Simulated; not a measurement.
# CaHg2B2: a trial structure relaxed, part 2 of 2

Aim: relax a trial structure of CaHg2B2 and see where it ends.

DFT PBE, scalar-relativistic, plane waves, PAW.

### Step 4. Final relaxation

The end of the coarse run is made exact in the group found at a tolerance of 0.06 Å and reduced to its primitive cell.

input.yaml

```yaml
crystal:
  lattice:
    - [3.8786430055, 0.0, 0.0]
    - [0.0, 3.8786430055, 0.0]
    - [0.0, 0.0, 5.9439454575]
  atoms:
    - { symbol: Ca, position: [0.0, 0.0, 0.0] }
    - { symbol: B, position: [0.0, 0.5, 0.5] }
    - { symbol: B, position: [0.5, 0.0, 0.5] }
    - { symbol: Hg, position: [0.5, 0.5, 0.2418836826] }
    - { symbol: Hg, position: [0.5, 0.5, 0.7581163174] }
basis:
  ecutwfc: 420
kpoints:
  mp_grid: { grid: [10, 10, 6] }
hamiltonian:
  xc: pbe
scf:
  occupations: { method: gaussian, width: 0.1 }
output:
  forces: true
  stress: true
  eigenvalues: true
  write_density: true
  write_potential: true
  elf: true
  volumetric_format: npy
relax:
  adjacent_minimum: "off"
  f_tol: 0.01
  max_steps: 80
  cell: { stress_tol: 0.05 }
```

Run with:

```console
$ dft run input.yaml --threads 1 --pin off --max-ram 2048MiB --backend cpu --events-out ev --progress --plain --runs-dir out
```

What it wrote, shortened:

```text
Warning: RAYON_NUM_THREADS=1 ignored (pool sized by the plan → 1); use --threads N
[...]
Pseudopotentials: kind: paw
Pseudopotential: Ca, paw, valence charge 10, recommended cutoff 420 eV (normal), Ca.paw
Pseudopotential: B, paw, valence charge 3, recommended cutoff 420 eV (normal), B.paw
Pseudopotential: Hg, paw, valence charge 20, recommended cutoff 420 eV (normal), Hg.paw
Functional definition: PBE
[...]
Crystal: 5 atoms, lattice volume = 89.420 Å³
Basis set: ecut = 420 eV, 1771 PW (Γ), exchange–correlation on 54×54×80 points (8 copies of the dense FFT grid, shifted against one another)
Bands: 34, of which v1, the nominal top of the filled ones, is band 28 counted from 1 (27 counted from 0)
Symmetry: 16 space group operations
Space group: P4/mmm (ITA 123), of the structure as read, at distance tolerance 4.5e-5 Å
k-points: 84 of 600
[...]
  atom   5  Hg     0.00000000     0.00000000     0.00062622
[...]
--- Stress (GPa, compression-positive) ---
        0.002661       0.000000       0.000000
        0.000000       0.002661       0.000000
        0.000000       0.000000       0.022961
  P = ⅓ Tr σ = 0.0094 GPa (0.094 kbar)
--- Band table (eV; the first three rows and the last of 84) ---
[...]
--- Relaxed structure (5 steps of the walk, 5 accepted, 1 SCFs on fresh bases) ---
  F+E_penalty+E_count = -29751.17881064 eV   max|allowed force component| = 6.262e-4 eV/Å   (the final SCF, on the basis selected at the relaxed cell)
  cell:  # Å, volume = 89.7886 Å³
    - [3.8674954795862178, 0.0, 0.0]
    - [0.0, 3.8674954795862178, 0.0]
    - [0.0, 0.0, 6.002907606155861]
  atoms:
    - { symbol: Ca, position: [-9.310262998181123e-35, 1.6300718799315452e-34, 7.296178474299228e-21] }
    - { symbol: B, position: [-7.603381448514584e-35, 0.5, 0.5] }
    - { symbol: B, position: [0.5, -8.44906367084937e-35, 0.5] }
    - { symbol: Hg, position: [0.5, 0.5, 0.24406169333751043] }
    - { symbol: Hg, position: [0.5, 0.5, 0.7559383066624896] }
```

Wall time 64 s (1 thread of Intel Xeon Platinum 8488C (Sapphire Rapids), shared host); peak memory 0.56 GiB.

Step by step:

```
step  E - E(step 1) (eV/cell)  largest force component (eV/Å)  pressure (GPa)  volume (Å³)
   1                   0.0000                          0.1489            0.27        89.42
   2                   0.0001                          0.1603           -0.26        90.37
   3                  -0.0028                          0.0146           -0.05        89.90
   4                  -0.0030                          0.0028           -0.01        89.82
   5                  -0.0030                          0.0006            0.01        89.79
   6                  -0.0032                          0.0006            0.01        89.79
```

Step 1 is the start. Step 6 repeats the geometry before it on a plane-wave basis chosen anew for that cell, so its energy need not be comparable with the rows above.

|  | before | after | change |
| --- | --- | --- | --- |
| a (Å) | 3.879 | 3.867 | -0.3 % |
| b (Å) | 3.879 | 3.867 | -0.3 % |
| c (Å) | 5.944 | 6.003 | +1.0 % |
| volume (Å³/atom) | 17.88 | 17.96 | +0.4 % |
| shortest distance (Å) | 2.473 | 2.470 | -0.1 % |
| space group (0.01 Å) | P4/mmm | P4/mmm | same |

The run keeps the 16 symmetry operations of the start, so it could not have lowered the symmetry.

Density in a lattice plane of the grid's cell (edges 3.87 and 6.00 Å, at 0.500 of the third edge), which holds B and Hg.

Ten even steps from '0' (0.05 e/Å³) to '9' (16.95 e/Å³):
```
0000000000000000
0000000000000000
0000001333100000
0000014686410000
0000024898420000
0000013575310000
0000001232100000
0000000000000000
0000000000000000
0000000000000000
0000000000000000
0000000000000000
0000001232100000
0000013575310000
0000024898420000
0000014686410000
0000001333100000
0000000000000000
0000000000000000
0000000000000000
```
Columns run along the first of these edges and rows up along the second, over one cell in 16 and 20 even steps from the bottom left corner. Atoms in the plane (fractional): B at (1.00, 0.50), Hg at (0.50, 0.24), Hg at (0.50, 0.76).

ELF in the same plane.

Values, 12 rows by 8 columns:
```
0.12 0.26 0.35 0.32 0.34 0.32 0.35 0.26
0.19 0.29 0.35 0.47 0.57 0.47 0.35 0.29
0.35 0.29 0.35 0.54 0.76 0.54 0.35 0.29
0.72 0.53 0.28 0.45 0.53 0.45 0.28 0.53
0.57 0.74 0.41 0.25 0.31 0.25 0.41 0.74
0.01 0.44 0.54 0.18 0.12 0.18 0.54 0.44
0.57 0.74 0.41 0.25 0.31 0.25 0.41 0.74
0.72 0.53 0.28 0.45 0.53 0.45 0.28 0.53
0.35 0.29 0.35 0.54 0.76 0.54 0.35 0.29
0.19 0.29 0.35 0.47 0.57 0.47 0.35 0.29
0.12 0.26 0.35 0.32 0.34 0.32 0.35 0.26
0.08 0.20 0.32 0.29 0.26 0.29 0.32 0.20
```
Columns run along the first of these edges and rows up along the second, over one cell in 8 and 12 even steps from the bottom left corner. Atoms in the plane (fractional): B at (1.00, 0.50), Hg at (0.50, 0.24), Hg at (0.50, 0.76).

Both are smooth fields of the valence electrons: close to the nuclei they are not physical.

Outside the cores ELF peaks at 0.79 beside B, off the lines to its neighbours, 0.9 Å from B; 0.79 in the shell around B, 0.8 Å from B.

### Step 5. What came out

The summary covers parts 1 to 2. Changes of volume or cell count from the first structure of part 1.

| quantity | value |
| --- | --- |
| symmetry at the end (tolerance 0.05 Å) | space group P4/mmm (No. 123) |
| conventional cell | a = 3.867 Å, b = 3.867 Å, c = 6.003 Å, α = 90.00°, β = 90.00°, γ = 90.00° |
| volume | 17.96 Å³/atom |
| energy over the elements | +0.88 eV/atom |
| gap on the mesh | none (metal) |

The space group P4/mmm (No. 123) is kept, and the volume per atom shrinks by 15.5 % from the first guess. The formation energy is positive, so the separate elements lie lower. No finished test with a distortion of lower symmetry is shown, so the end may be a saddle point. Spin-orbit coupling is left out for Hg.
